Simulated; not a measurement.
# Ionisation of Mg: one atom, several choices of exchange strength α

Aim: the ionisation energy of Mg ([Ne] 3s2) to Mg⁺ ([Ne] 3s1) for each choice of exchange strength α, and which comes nearest the tabulated value.

Method: Dirac Kohn-Sham, spin-unpolarised, spherical densities, finite nucleus. Code: a radial shooting solver on a logarithmic mesh, Libxc functionals.

### Step 1. The system

| Property | Result |
| --- | --- |
| element | magnesium (Z = 12) |
| charge | 0 |
| electrons | 12 |
| configuration | [Ne] 3s2 |
| ion | Mg⁺, [Ne] 3s1 |
| choices | α = 0.667; α = 0.829; α = 0.835; α = 0.841; α = 0.893; α = 1.03 |

The outer shells:

Mg
```
[Ne] core
3s [↑↓]
```

Mg⁺
```
[Ne] core
3s [↑ ]
```

### Step 2. α = 0.667: Mg

The run's settings:

```text
Z 12
configuration [Ne] 3s2
relativity Dirac
functional xalpha 0.667
spin unpolarised
j_filling average
nucleus finite rms 3.057 fm
c 137.035999084
```

### Step 3. α = 0.667: Mg⁺

Changes since step 2:

```diff
@@ -1,3 +1,3 @@
 Z 12
-configuration [Ne] 3s2
+configuration [Ne] 3s1
 relativity Dirac
```

### Step 4. α = 0.829: Mg

The run's settings:

```text
Z 12
configuration [Ne] 3s2
relativity Dirac
functional xalpha 0.829
spin unpolarised
j_filling average
nucleus finite rms 3.057 fm
c 137.035999084
```

### Step 5. α = 0.829: Mg⁺

Changes since step 4:

```diff
@@ -1,3 +1,3 @@
 Z 12
-configuration [Ne] 3s2
+configuration [Ne] 3s1
 relativity Dirac
```

### Step 6. α = 0.835: Mg

The run's settings:

```text
Z 12
configuration [Ne] 3s2
relativity Dirac
functional xalpha 0.835
spin unpolarised
j_filling average
nucleus finite rms 3.057 fm
c 137.035999084
```

### Step 7. α = 0.835: Mg⁺

Changes since step 6:

```diff
@@ -1,3 +1,3 @@
 Z 12
-configuration [Ne] 3s2
+configuration [Ne] 3s1
 relativity Dirac
```

### Step 8. α = 0.841: Mg

The run's settings:

```text
Z 12
configuration [Ne] 3s2
relativity Dirac
functional xalpha 0.841
spin unpolarised
j_filling average
nucleus finite rms 3.057 fm
c 137.035999084
```

### Step 9. α = 0.841: Mg⁺

Changes since step 8:

```diff
@@ -1,3 +1,3 @@
 Z 12
-configuration [Ne] 3s2
+configuration [Ne] 3s1
 relativity Dirac
```

### Step 10. α = 0.893: Mg

The run's settings:

```text
Z 12
configuration [Ne] 3s2
relativity Dirac
functional xalpha 0.893
spin unpolarised
j_filling average
nucleus finite rms 3.057 fm
c 137.035999084
```

### Step 11. α = 0.893: Mg⁺

Changes since step 10:

```diff
@@ -1,3 +1,3 @@
 Z 12
-configuration [Ne] 3s2
+configuration [Ne] 3s1
 relativity Dirac
```

### Step 12. α = 1.03: Mg

The run's settings:

```text
Z 12
configuration [Ne] 3s2
relativity Dirac
functional xalpha 1.03
spin unpolarised
j_filling average
nucleus finite rms 3.057 fm
c 137.035999084
```

### Step 13. α = 1.03: Mg⁺

Changes since step 12:

```diff
@@ -1,3 +1,3 @@
 Z 12
-configuration [Ne] 3s2
+configuration [Ne] 3s1
 relativity Dirac
```

What does the calculation give? Wanted: for each run, exchange strength α; E(Mg); Δ-SCF; −ε(HOMO); <r> HOMO; error.

As calculated:

| exchange strength α | E(Mg) (hartree) | Δ-SCF (eV) | −ε(HOMO) (eV) | <r> HOMO (bohr) | error (eV) |
| --- | --- | --- | --- | --- | --- |
| α = 0.667 | -198.57665 | 7.112 | 3.876 | 3.214 | -0.53 |
| α = 0.829 | -202.14235 | 8.157 | 4.817 | 3.051 | +0.51 |
| α = 0.835 | -202.27543 | 8.197 | 4.854 | 3.045 | +0.55 |
| α = 0.841 | -202.40858 | 8.237 | 4.890 | 3.040 | +0.59 |
| α = 0.893 | -203.56562 | 8.588 | 5.212 | 2.992 | +0.94 |
| α = 1.03 | -206.64007 | 9.545 | 6.099 | 2.875 | +1.90 |

**Reading.** The NIST Atomic Spectra Database lists 7.646 eV (measured). The smallest miss is that of α = 0.829 (+0.51 eV), the largest that of α = 1.03 (+1.90 eV). The ionisation energies span 2.43 eV, the total energies of Mg 219 eV: most of the change in the total cancels in the difference. α = 2/3 is LDA exchange; there is no correlation term. The tabulated value is met near α = 0.75. Spin polarisation and multiplet splitting are left out, so open shells lie too high by an amount that depends on their filling.

**Sources of the measured values.**

From NIST Atomic Spectra Database: ionisation energy of Mg 7.64624 eV.

Time and hardware: 12 timed runs behind this took 0.04 to 0.05 s of wall time each (median 0.04 s), on one thread (processor not recorded).
